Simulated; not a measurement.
# Mn3Al (Fm-3m): Heisenberg exchange couplings, by script

The task is the Heisenberg exchange couplings, for Mn3Al (Fm-3m).

All numbers are computed with the Python package of the program. Level of theory: DFT LDA, plane waves, PAW.

### 1 The system

It takes space group Fm-3m (No. 225, cubic). Conventional cell: a = 5.716 Å, b = 5.716 Å, c = 5.716 Å, α = 90.00°, β = 90.00°, γ = 90.00°. Around Mn (site symmetry -43m) lie 4 Al at 2.48 Å and 4 Mn at 2.48 Å. Around Mn (site symmetry m-3m) lie 8 Mn at 2.48 Å. Around Al (site symmetry m-3m) lie 8 Mn at 2.48 Å.

Input file mn3al.xyz:

```xyz
4
Lattice="0.0 2.858028 2.858028 2.858028 0.0 2.858028 2.858028 2.858028 0.0" Properties=species:S:1:pos:R:3:initial_magmoms:R:1 pbc="T T T"
Mn    4.28704200    4.28704200    4.28704200  4.00
Mn    1.42901400    1.42901400    1.42901400  4.00
Mn    0.00000000    0.00000000    0.00000000  4.00
Al    2.85802800    2.85802800    2.85802800  0.00
```

### 2 Script

Contents of jij.py:

```python
'''Heisenberg exchange couplings of Mn3Al.'''

import warnings

import dft as az
import numpy as np


def main() -> None:
    warnings.simplefilter('ignore', az.DeckWarning)

    structure = az.Crystal.from_extxyz('mn3al.xyz')

    job = (
        structure.calculation()
        .basis(16 * az.Ha)
        .functional(az.Functional.LDA)
        .spin(az.SpinTreatment.COLLINEAR)
        .kpoints(spacing=0.27)
        .occupations('Fermi-Dirac', width=100 * az.meV)
        .eigenstates(nscf_kmesh=(7, 7, 7))
        .exchange_couplings(magnetic=['Mn'])
    )
    couplings = job.run().exchange_couplings().to_plain()
    for atom in couplings['atoms']:
        print(atom['site']['symbol'], atom['role'], 'moment', round(atom['moment_mub'], 3), 'muB')
    shells = {}
    for pair in couplings['pairs']:
        key = (pair['site'], pair['partner'], round(float(np.linalg.norm(pair['displacement_ang'])), 2))
        shells.setdefault(key, []).append(1000 * pair['coupling_ev'])
    print('site partner distance (A)  count  mean J (meV)')
    for (i, j, d), values in sorted(shells.items(), key=lambda item: item[0][2])[:8]:
        print(f'{i:4d} {j:7d} {d:12.2f} {len(values):6d} {np.mean(values):13.3f}')
    print('mean-field order:', couplings['mean_field_order'])


if __name__ == '__main__':
    main()
```

### 3 What the engine is handed

The package turns the script's settings into the engine's input:

```yaml
crystal:
  lattice:
    - [0.0, 2.858028, 2.858028]
    - [2.858028, 0.0, 2.858028]
    - [2.858028, 2.858028, 0.0]
  atoms:
    - { symbol: Mn, position: [0.7499999999999999, 0.7499999999999999, 0.7499999999999999], spin: 4.0 }
    - { symbol: Mn, position: [0.25, 0.25, 0.25], spin: 4.0 }
    - { symbol: Mn, position: [0.0, 0.0, 0.0], spin: 4.0 }
    - { symbol: Al, position: [0.5, 0.5, 0.5], spin: 0.0 }
basis:
  ecutwfc: 435.382179935808
kpoints:
  mp_grid:
    kspacing: 0.27
hamiltonian:
  xc: lda
magnetization:
  spin_polarized: true
scf:
  occupations:
    method: fermi_dirac
    width: 0.1
output:
  eigenstates:
    nscf_kmesh:
      grid: [7, 7, 7]
    exchange_couplings:
      magnetic:
        - { species: Mn }
```

### 4 The run

Started as:

```console
$ python jij.py
```

Log:

```text
RunWarning: the starting moments were not kept: 2 of 3 ended reversed and 1 kept their direction, counting a site from 0.1 μB. The largest reversed, site 1 (counted from 0, in the order of the report's site_moments_mub), started with +4.0 μB and closes at -9.1e-1 μB in its sphere. The net magnetisation is 4.7e-2 μB in size, at most 0.1 of the 12 μB that the starting moments add up to as vectors. [...]
Mn magnetic moment -0.775 muB
Mn magnetic moment -0.775 muB
Mn magnetic moment 1.596 muB
Al relaxed moment -0.004 muB
site partner distance (A)  count  mean J (meV)
   0       2         2.48      4        -2.965
   1       2         2.48      4        -2.965
   2       0         2.48      4        -2.965
   2       1         2.48      4        -2.965
   0       1         2.86      6         2.399
   1       0         2.86      6         2.399
   0       0         4.04     12        -0.525
   1       1         4.04     12        -0.525
mean-field order: {'temperature_k': 144.84817376722188, 'q_frac': [0.0, 0.42857142857142855, 0.42857142857142855]}
```

(Warnings from the package without file and line, shortened.)

Wall time 87 s (1 thread of Arm Neoverse V1, shared host); peak memory 0.59 GiB.

### 5 What the engine kept of the run

From the engine's report, whether the script printed it or not:

```tsv
item	value
SCF cycles in all	21
k-points solved	29
plane waves	941
bands	36
valence electrons	48
free energy (eV)	-12037.04403
Fermi level (eV)	16.356
```

### 6 What came out

```
              quantity                                value
           free energy  -12037.0440 eV (-3009.2610 eV/atom)
       gap on the mesh                                 none
moment, net / absolute              0.05 / 3.98 μB per cell
```

What this shows: Filled and empty levels meet on the mesh: no gap at this level. Notes:
- The SCF didn't keep the moments it started from (some shrank, vanished or turned); what is printed is the state reached.
- For a metal this k-point mesh is coarse: on a finer one energies can move by several to tens of meV an atom and pressures by half a GPa or more, differences at one mesh by less.
- This cell is a computed structure, which may not be the phase found in nature.
- Couplings oscillate with the k-mesh and hold for small turns from this magnetic state; mean-field temperatures overestimate ordering, and where the couplings favour a wavevector other than zero the state started from isn't the stable order.
- The script silences the warnings on its input, which a real study should read. The starting moments were not kept in at least one run, so it stands on a weaker or other magnetic state than the one typed.
